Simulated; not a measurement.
# Ionising lutetium step by step, Lu to Lu⁷⁺

How much does each further electron of lutetium cost? Each ion is computed in its NIST ground configuration. Each value is a difference of total energies (Δ-SCF).

The numbers are computed with a radial shooting solver on a logarithmic mesh, Libxc functionals (Dirac Kohn-Sham, PBE, spin-unpolarised, spherical densities, finite nucleus; open shells fill j = l - 1/2 first), except any that are marked as measured or tabulated.

## Step 1: Starting point

- element: lutetium (Z = 71)
- charges: 0 to 7
- first configuration: [Xe] 4f14 5d1 6s2
- last configuration: [Kr] 4d10 4f13 5s2 5p3

## Step 2: Lu, [Xe] 4f14 5d1 6s2

The run's settings:

```text
Z 71
configuration [Xe] 4f14 5d1 6s2
relativity Dirac
functional pbe,pbe
spin unpolarised
j_filling energy
nucleus finite rms 5.37 fm
c 137.035999084
```

## Step 3: Lu⁺, [Xe] 4f14 6s2

Settings, as their differences from step 2:

```diff
@@ -1,3 +1,3 @@
 Z 71
-configuration [Xe] 4f14 5d1 6s2
+configuration [Xe] 4f14 6s2
 relativity Dirac
```

## Step 4: Lu²⁺, [Xe] 4f14 6s1

Settings, as their differences from step 3:

```diff
@@ -1,3 +1,3 @@
 Z 71
-configuration [Xe] 4f14 6s2
+configuration [Xe] 4f14 6s1 5d0 6p0
 relativity Dirac
```

## Step 5: Lu³⁺, [Xe] 4f14

Settings, as their differences from step 4:

```diff
@@ -1,3 +1,3 @@
 Z 71
-configuration [Xe] 4f14 6s1 5d0 6p0
+configuration [Xe] 4f14 6s0 5d0
 relativity Dirac
```

## Step 6: Lu⁴⁺, [Xe] 4f13

Settings, as their differences from step 5:

```diff
@@ -1,3 +1,3 @@
 Z 71
-configuration [Xe] 4f14 6s0 5d0
+configuration [Xe] 4f13
 relativity Dirac
```

## Step 7: Lu⁵⁺, [Xe] 4f12

Settings, as their differences from step 6:

```diff
@@ -1,3 +1,3 @@
 Z 71
-configuration [Xe] 4f13
+configuration [Xe] 4f12
 relativity Dirac
```

## Step 8: Lu⁶⁺, [Kr] 4d10 4f13 5s2 5p4

Settings, as their differences from step 7:

```diff
@@ -1,3 +1,3 @@
 Z 71
-configuration [Xe] 4f12
+configuration [Kr] 4d10 4f13 5s2 5p4
 relativity Dirac
```

## Step 9: Lu⁷⁺, [Kr] 4d10 4f13 5s2 5p3

Settings, as their differences from step 8:

```diff
@@ -1,3 +1,3 @@
 Z 71
-configuration [Kr] 4d10 4f13 5s2 5p4
+configuration [Kr] 4d10 4f13 5s2 5p3
 relativity Dirac
```

Q: Predict the outcome of this session. Wanted: for each run, species; configuration; Δ-SCF; −ε(HOMO); NIST; error.

**Answer**, as computed:

```csv
species,configuration,Δ-SCF (eV),−ε(HOMO) (eV),NIST (eV),error (%)
Lu,[Xe] 4f14 5d1 6s2,5.449,1.867,5.426 (exp.),+0.4
Lu⁺,[Xe] 4f14 6s2,14.267,11.044,14.13 (semi-emp.),+1.0
Lu²⁺,[Xe] 4f14 6s1,21.064,17.574,20.959 (exp.),+0.5
Lu³⁺,[Xe] 4f14,45.886,35.470,45.25 (semi-emp.),+1.4
Lu⁴⁺,[Xe] 4f13,68.331,56.721,66.8 (semi-emp.),+2.3
Lu⁵⁺,[Xe] 4f12,108.37,80.302,98 (theory),+10.6
Lu⁶⁺,[Kr] 4d10 4f13 5s2 5p4,113.08,92.590,117 (theory),-3.4
```

**Reading.** Reference values: NIST Atomic Spectra Database (exp. measured, semi-emp. semi-empirical, theory a theoretical value adopted there). Per unit of the charge left behind, the cost jumps most at Lu³⁺ ([Xe] 4f14): from 21.064 to 45.886 eV. There the highest level belongs to another shell. The Δ-SCF values miss the measured or semi-empirical entries by +1.1 % in the signed mean; the largest miss is +2.3 % (Lu⁴⁺). Minus the highest eigenvalue gives 34 to 83 % of the Δ-SCF value along the ladder. Spin polarisation and multiplet splitting are left out, so open shells lie too high by an amount that depends on their filling.

**Sources of the measured values.**

NIST Atomic Spectra Database reports: ionisation energy of Lu 5.42587 eV; ionisation energy of Lu²⁺ 20.9594 eV.

Timing: 8 timed runs behind this took 0.17 to 4.5 s of wall time each (median 0.2 s), on one thread (processor not recorded).
